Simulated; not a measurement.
# H on a two-dimensional sheet of SnO: a line through an energy map, part 2 of 4

One line of a two-coordinate grid on H on a two-dimensional sheet of SnO (4 atoms of substrate and one adsorbate in a 1 × 1 cell): position of H5 along the second surface vector, from above Sn4 is varied, at position of H5 along the first surface vector, from above Sn4 = 0.000.

DFT PBE+D3(BJ), scalar-relativistic, plane waves, PAW.

## (5) Point (0/8, 2/8) of the map's two axes

Contents of input.yaml:

```yaml
crystal:
  lattice:
    - [3.8201629938, 0.0, 0.0]
    - [0.0, 3.8201629938, 0.0]
    - [0.0, 0.0, 19.4630415395]
  atoms:
    - { symbol: Sn, position: [0.75, 0.25, 0.205517724] }
    - { symbol: O, position: [0.25, 0.25, 0.2662235889] }
    - { symbol: O, position: [0.75, 0.75, 0.2662235889] }
    - { symbol: Sn, position: [0.25, 0.75, 0.3269294538] }
    - { symbol: H, position: [0.25, 1.0, 0.4707918606], spin: 1.0 }
basis:
  ecutwfc: 420
kpoints:
  mp_grid: { grid: [7, 7, 1] }
hamiltonian:
  xc: pbe
  pseudopotentials: { kind: paw, paw: { folder: soft_1 } }
  dispersion: d3bj
scf:
  occupations: { method: gaussian, width: 0.05 }
output:
  forces: true
  eigenvalues: true
  populations: true
magnetization:
  spin_polarized: true
efield:
  axis: 3
  dipole_correction: true
  ramp_width: 0.04
```

The run is started by

```bash
$ dft run input.yaml --threads 1 --pin off --max-ram 3072MiB --backend cpu --events-out ev --progress --plain --runs-dir out
```

The program printed:

```text
Warning: RAYON_NUM_THREADS=1 ignored (pool sized by the plan → 1); use --threads N
Engine: dft, aarch64-unknown-linux-gnu
Pseudopotentials: kind: paw
Pseudopotential: Sn, paw, valence charge 14, recommended cutoff 420 eV (normal), <dir>
Pseudopotential: O, paw, valence charge 6, recommended cutoff 420 eV (normal), <dir>
Pseudopotential: H, paw, valence charge 1, recommended cutoff 420 eV (normal), <dir>
Functional definition: PBE
  parameter kappa = 0.804
  parameter beta = 0.06672455060314922
  exchange = pbe_x(kappa = kappa, mu = beta*pi^2/3)
  correlation = pbe_c(beta = beta)
Crystal: 5 atoms, lattice volume = 284.037 Å³
Basis set: ecut = 420 eV, 5561 PW (Γ), exchange–correlation on 54×54×270 points (8 copies of the dense FFT grid, shifted against one another)
Bands: 26, of which v1, the nominal top of the filled ones, is band 21 counted from 1 (20 counted from 0)
Symmetry: 2 space group operations
k-points: 16 of 49 (time reversal used)
Non-local potential: Sn, projectors of the file, l = 0: 2, l = 1: 2, l = 2: 2, l = 3: 1
Non-local potential: O, projectors of the file, l = 0: 2, l = 1: 2, l = 2: 1
Non-local potential: H, projectors of the file, l = 0: 2, l = 1: 1
PAW form: soft (Blöchl's): semilocal exchange-correlation on the pseudo side does not see the compensation charge
PAW one-centre angular grid: Sn, 590 points (default); XC on 64 Gauss nodes
PAW one-centre angular grid: O, 110 points (default); XC on 64 Gauss nodes
PAW one-centre angular grid: H, 110 points (default); XC on 64 Gauss nodes
Starting moments: Σ|m| = 1 μB on 1 of 5 sites
Initial wavefunctions: pseudopotential atomic-orbital guess
Functional: x = pbe(κ = 0.804, μ = 0.2195149727645171), c = pbe(β = 0.06672455060314922)
SCF iter   1: F=—  HF=-13201.702969 eV  |F-HF|=—  |Δ(HF+E_count)|=         —  Δρ=3.54e-2 (↑3.54e-2 ↓3.47e-2)  dr2=1.66e1  dr2_m=6.51e-3  M=1.000 μB ∫|m|=1.013 μB  β_m=1.00  ethr=3.10e-3  p=0.000 e·Å  D=2.36e-6 V/Å  ΔV_dip=-0.00 eV  dr2_dipole=2.36e-5  V_vac-E_F(+/−)=5.84/5.84 eV  ⟨swp⟩=7.2  Hψ=4037  notcnv=0
efield: sawtooth ramp at fractional position 0.8182 (placed from the atoms, in the widest stretch of the axis that holds none; the zero of the levels goes with the place), width 0.0400; the density the first Hamiltonian is built on has a dipole p = 0.000 e·Å; the dipole correction subtracts the counter field D = 2.36e-6 V/Å, which shifts the + side's vacuum level by -0.00 eV against the − side's; the planar-averaged density in the ramp window peaks in size at 3.6e-6 e/Å³
preconditioner: auto → Resta (q_TF=auto, 1.976 Å⁻¹)  ε∞=1.6  [insulator: Δε(μ)=2.402 eV  Ē_g=18.156 eV  σ=0.050 eV  W_gap=1.00  n_scr=40 (ndim 8)  ℏωp=14.1 eV  f_vac=0.612  D(μ)=0.00/eV (n_scr^D=0)  ε∞_Penn≈1.6  vacuum switching on, ρ_ref=2.4e-2 e/Å³]
spin=Collinear: Resta preconditioning applied to the charge; magnetization (m = ρ↑ − ρ↓) channel mixes plain (no charge-response kernel on spin).
SCF iter   2: F=—  HF=-13197.805733 eV  |F-HF|=—  |Δ(HF+E_count)|=    3.90e0  Δρ=9.20e-3 (↑9.20e-3 ↓9.09e-3)  dr2=7.36e-1  dr2_m=2.95e-3  M=1.000 μB ∫|m|=1.029 μB  β_m=1.00  ethr=3.10e-3  p=-0.004 e·Å  D=-2.29e-3 V/Å  ΔV_dip=0.04 eV  dr2_dipole=7.20e-3  V_vac-E_F(+/−)=4.56/4.52 eV  ⟨swp⟩=4.4  Hψ=2120  notcnv=0  defer=42  κ⁻¹=1.0e0(r=1)
SCF iter   3: F=—  HF=-13197.713910 eV  |F-HF|=—  |Δ(HF+E_count)|=   9.18e-2  Δρ=6.45e-3 (↑6.45e-3 ↓6.35e-3)  dr2=3.19e-1  dr2_m=1.06e-3  M=1.000 μB ∫|m|=1.034 μB  β_m=1.00  ethr=1.80e-3  p=-0.037 e·Å  D=-2.39e-2 V/Å  ΔV_dip=0.46 eV  dr2_dipole=2.72e-3  V_vac-E_F(+/−)=4.93/4.47 eV  ⟨swp⟩=2.1  Hψ=1205  notcnv=0  defer=43  κ⁻¹=6.5e-3(r=2)
SCF iter   4: F=—  HF=-13197.671673 eV  |F-HF|=—  |Δ(HF+E_count)|=   4.22e-2  Δρ=1.75e-3 (↑1.68e-3 ↓1.75e-3)  dr2=4.32e-2  dr2_m=2.89e-4  M=1.000 μB ∫|m|=1.034 μB  β_m=1.00  ethr=7.78e-4  p=-0.094 e·Å  D=-5.97e-2 V/Å  ΔV_dip=1.16 eV  dr2_dipole=4.50e-3  V_vac-E_F(+/−)=5.33/4.17 eV  ⟨swp⟩=3.0  Hψ=1610  notcnv=0  defer=43  κ⁻¹=5.5e-4(r=3)
SCF iter   5: F=—  HF=-13197.667672 eV  |F-HF|=—  |Δ(HF+E_count)|=   4.00e-3  Δρ=1.36e-3 (↑1.36e-3 ↓1.36e-3)  dr2=1.38e-2  dr2_m=1.22e-5  M=1.000 μB ∫|m|=1.035 μB  β_m=1.00  ethr=1.05e-4  p=-0.071 e·Å  D=-4.51e-2 V/Å  ΔV_dip=0.88 eV  dr2_dipole=3.10e-4  V_vac-E_F(+/−)=5.11/4.24 eV  ⟨swp⟩=2.6  Hψ=1080  notcnv=0  defer=43  κ⁻¹=5.4e-4(r=4)
SCF iter   6: F=—  HF=-13197.668292 eV  |F-HF|=—  |Δ(HF+E_count)|=   6.20e-4  Δρ=4.21e-4 (↑4.14e-4 ↓4.21e-4)  dr2=1.48e-3  dr2_m=5.58e-6  M=1.000 μB ∫|m|=1.035 μB  β_m=1.20  ethr=3.36e-5  p=-0.062 e·Å  D=-3.96e-2 V/Å  ΔV_dip=0.77 eV  dr2_dipole=8.50e-8  V_vac-E_F(+/−)=5.01/4.24 eV  ⟨swp⟩=2.8  Hψ=1267  notcnv=0  defer=43
Mixer restart at iter 6: flushing history
spin-set hold released at iteration 6 (site moments contracting): the magnetisation degrees of freedom join the quasi-Newton model from the next iteration; the mixer history was flushed
SCF iter   7: F=—  HF=-13197.668618 eV  |F-HF|=—  |Δ(HF+E_count)|=   3.26e-4  Δρ=2.97e-4 (↑2.92e-4 ↓2.97e-4)  dr2=6.83e-4  dr2_m=4.35e-7  M=1.000 μB ∫|m|=1.036 μB  β_m=0.58  ethr=3.62e-6  p=-0.062 e·Å  D=-3.94e-2 V/Å  ΔV_dip=0.77 eV  dr2_dipole=7.49e-8  V_vac-E_F(+/−)=5.00/4.23 eV  ⟨swp⟩=1.5  Hψ=843  notcnv=0  defer=43
density mixer auto → msr1: gapped (density of states about μ 0.05 of a free-electron gas's, 40 screened modes)
SCF iter   8: F=—  HF=-13197.669068 eV  |F-HF|=—  |Δ(HF+E_count)|=   4.50e-4  Δρ=1.46e-4 (↑1.30e-4 ↓1.46e-4)  dr2=2.71e-4  dr2_m=2.74e-6  M=1.000 μB ∫|m|=1.037 μB  β_m=0.52  ethr=1.67e-6  p=-0.061 e·Å  D=-3.92e-2 V/Å  ΔV_dip=0.76 eV  dr2_dipole=7.22e-8  V_vac-E_F(+/−)=5.00/4.24 eV  ⟨swp⟩=2.0  Hψ=1057  notcnv=0  defer=43
SCF iter   9: F=—  HF=-13197.669053 eV  |F-HF|=—  |Δ(HF+E_count)|=   1.51e-5  Δρ=5.69e-5 (↑5.69e-5 ↓4.74e-5)  dr2=1.94e-5  dr2_m=2.21e-6  M=1.000 μB ∫|m|=1.037 μB  β_m=0.50  ethr=6.61e-7  p=-0.061 e·Å  D=-3.91e-2 V/Å  ΔV_dip=0.76 eV  dr2_dipole=3.23e-7  V_vac-E_F(+/−)=4.99/4.23 eV  ⟨swp⟩=2.0  Hψ=1058  notcnv=0  defer=43
SCF iter  10: F=—  HF=-13197.668975 eV  |F-HF|=—  |Δ(HF+E_count)|=   7.78e-5  Δρ=2.17e-5 (↑2.10e-5 ↓2.17e-5)  dr2=1.18e-6  dr2_m=1.04e-6  M=1.000 μB ∫|m|=1.037 μB  β_m=0.66  ethr=4.74e-8  p=-0.062 e·Å  D=-3.93e-2 V/Å  ΔV_dip=0.76 eV  dr2_dipole=2.62e-7  V_vac-E_F(+/−)=5.00/4.23 eV  ⟨swp⟩=2.0  Hψ=1088  notcnv=0  defer=43
SCF iter  11: F=—  HF=-13197.668984 eV  |F-HF|=—  |Δ(HF+E_count)|=   8.64e-6  Δρ=9.32e-6 (↑7.94e-6 ↓9.32e-6)  dr2=9.46e-7  dr2_m=1.38e-7  M=1.000 μB ∫|m|=1.037 μB  β_m=0.63  ethr=2.87e-9  p=-0.061 e·Å  D=-3.90e-2 V/Å  ΔV_dip=0.76 eV  dr2_dipole=2.55e-7  V_vac-E_F(+/−)=4.99/4.24 eV  ⟨swp⟩=3.4  Hψ=1692  notcnv=0  defer=43
iter 12 did not close the SCF: its close was put off for a magnetic moment that had not settled (scf_convergence_deferred on its scf_iter line)
SCF iter  12: F=-13197.668985 eV  HF=-13197.668985 eV  |F-HF|=2.19e-8  |Δ(HF+E_count)|=   1.07e-6  Δρ=2.47e-6 (↑2.47e-6 ↓2.42e-6)  dr2=3.46e-8  dr2_m=1.33e-8  M=1.000 μB ∫|m|=1.037 μB  β_m=0.65  ethr=2.44e-10  p=-0.061 e·Å  D=-3.91e-2 V/Å  ΔV_dip=0.76 eV  dr2_dipole=1.40e-8  V_vac-E_F(+/−)=4.99/4.23 eV  ⟨swp⟩=12.5  Hψ=4785  notcnv=0
SCF iter  13: F=-13197.668985 eV  HF=-13197.668985 eV  |F-HF|=1.74e-9  |Δ(HF+E_count)|=   5.81e-8  Δρ=8.49e-7 (↑7.44e-7 ↓8.49e-7)  dr2=2.49e-9  dr2_m=1.19e-9  M=1.000 μB ∫|m|=1.037 μB  ethr=8.43e-11  p=-0.061 e·Å  D=-3.90e-2 V/Å  ΔV_dip=0.76 eV  dr2_dipole=4.36e-10  V_vac-E_F(+/−)=4.99/4.23 eV  ⟨swp⟩=2.3  Hψ=2821  notcnv=0
SCF 1 converged in 13 iterations: F = -13197.668985 eV  dr2 = 2.49e-9
SCF converged after 13 iterations
Magnetization: 1.0000 μB (21.0000 up, 20.0000 down)
Absolute magnetization: 1.0348 μB (∫|ρ↑−ρ↓|, with the PAW one-centre terms)
Spin contamination: 0.0034 ħ² per cell (⟨S²⟩ above its minimum at these occupations)
Per-site moments (μB) at R_I (Å): [(0.0008045798653087517, 0.9264645915075692), (0.025885688081671798, 0.9264645915075692), (0.026613094348343906, 0.9264645915075692), (0.02783016596681331, 0.9264645915075694), (0.7937519688996828, 1.2203380666498904)]
Free energy (F): -13197.668985 eV
Harris-Foulkes:  -13197.668985 eV  (|F-HF|=1.74e-9)
Internal energy: -13197.668985 eV  (E = F + TS)
E sigma→0 (E₀):  -13197.668985 eV
Fermi energy:    -0.943220 eV
Dipole field:    D = -0.038994 V/Å  (p = -0.061208 e·Å, saw-weighted, corrected)
Work function:   Φ+ = 4.9939 eV   Φ− = 4.2348 eV
Levels:          The Fermi level and band energies are counted from a zero that moves with the ramp; work functions are not
--- Per-component energies (eV) ---
  E_band       = -612.824209
  E_kinetic    = 682.487268
  E_local      = -23876.369540  (includes V_loc(G=0)·N_el)
  E_nonlocal   = 395.548894
  E_hartree    = 11635.731938
  E_xc         = -401.794165
  E_vxc        = -351.644298  (∫ρ·V_xc dr)
  E_paw        = -9063.583853  (= ΣΔE_a)
  E_vpaw       = -732.227028  (= ΣTr[D̂ρ^β])
  E_aug_tail   = 0.001358  (compensation charges beyond the density's cutoff)
  E_efield     = 0.001193  (sawtooth field / dipole correction)
  E_vefield    = -2.080598  (∫n·V_field dr)
  E_ewald      = 7430.901609
  E_disp       = -0.593687  (pairwise vdW)
  E_smearing   = -0.000000  (= −TS)
  E_closure    = -0.000000  (closes the sum)
  Σ components = -13197.668985   (vs F -13197.668985, Δ=0.00e0)
--- Forces (eV/Å), atoms counted from 1 ---
  atom   1  Sn     0.00000000    -0.00314293     0.03255665
  atom   2  O     -0.00000000    -0.03216167    -0.02346679
  atom   3  O     -0.00000000     0.01029126    -0.01231382
  atom   4  Sn     0.00000000     0.02808033     0.13440881
  atom   5  H     -0.00000000    -0.00305411    -0.13115702
  max |Σ_I F_I| component: 2.78e-5 eV/Å
--- Band table (eV; the first three rows and the last of 32) ---
  k-point 0 ↑: bands = ["-22.6758", "-22.3144", "-22.2717", "-22.2710", "-22.2624", "-22.2283", "-22.2257", "-22.1944", "-22.1893", "-22.1881", "-20.7545", "-18.2596", "-9.0017", "-6.7468", "-6.7467", "-5.9278", "-4.1831", "-3.9513", "-3.7668", "-3.7640", "-1.8310", "1.0839", "1.6587", "3.2284", "3.4941", "3.5338"]
  k-point 1 ↑: bands = ["-22.6664", "-22.3149", "-22.2745", "-22.2715", "-22.2663", "-22.2536", "-22.2258", "-22.2188", "-22.1898", "-22.1797", "-20.5922", "-18.3547", "-8.9508", "-6.7432", "-6.6202", "-6.1410", "-4.4439", "-4.1109", "-3.9432", "-3.4911", "-1.8081", "1.4953", "2.0690", "2.7546", "3.4863", "3.7110"]
  k-point 2 ↑: bands = ["-22.6402", "-22.4078", "-22.2808", "-22.2747", "-22.2703", "-22.2659", "-22.2187", "-22.2025", "-22.1925", "-22.1752", "-20.1813", "-18.6409", "-8.7784", "-6.8598", "-6.5829", "-6.2567", "-4.8144", "-4.4162", "-4.1422", "-3.1654", "-1.8480", "1.7129", "2.0731", "2.8104", "3.2658", "4.1620"]
  k-point 15 ↓: bands = ["-22.5988", "-22.5845", "-22.2854", "-22.2556", "-22.2534", "-22.2232", "-22.1763", "-22.1731", "-22.1725", "-22.1468", "-19.1681", "-19.0381", "-9.4769", "-9.3417", "-6.0757", "-5.8470", "-3.3439", "-3.1109", "-2.8989", "-2.6770", "0.7557", "1.1468", "1.6527", "3.1140", "3.3540", "4.7975"]
--- Löwdin populations: 5 sites ---
  site symbol       q [e]    m [muB]
     0     Sn     13.1679     0.0063
     1      O      6.7655     0.0267
     2      O      6.7655     0.0268
     3     Sn     13.1408     0.0357
     4      H      1.0332     0.9011
  spilling = 0.003101 (of n_electrons = 41.000000)
```

Wall time 35 s (1 thread of Arm Neoverse V1, shared host); peak memory 0.5 GiB.

This gives gap on the mesh 1.66 eV; ionisation potential 5.82 eV (top face), 5.07 eV (bottom face); electron affinity 4.16 eV (top face), 3.41 eV (bottom face); dipole along +c -0.061 e·Å per cell.

(Continued in part 3 of 4.)
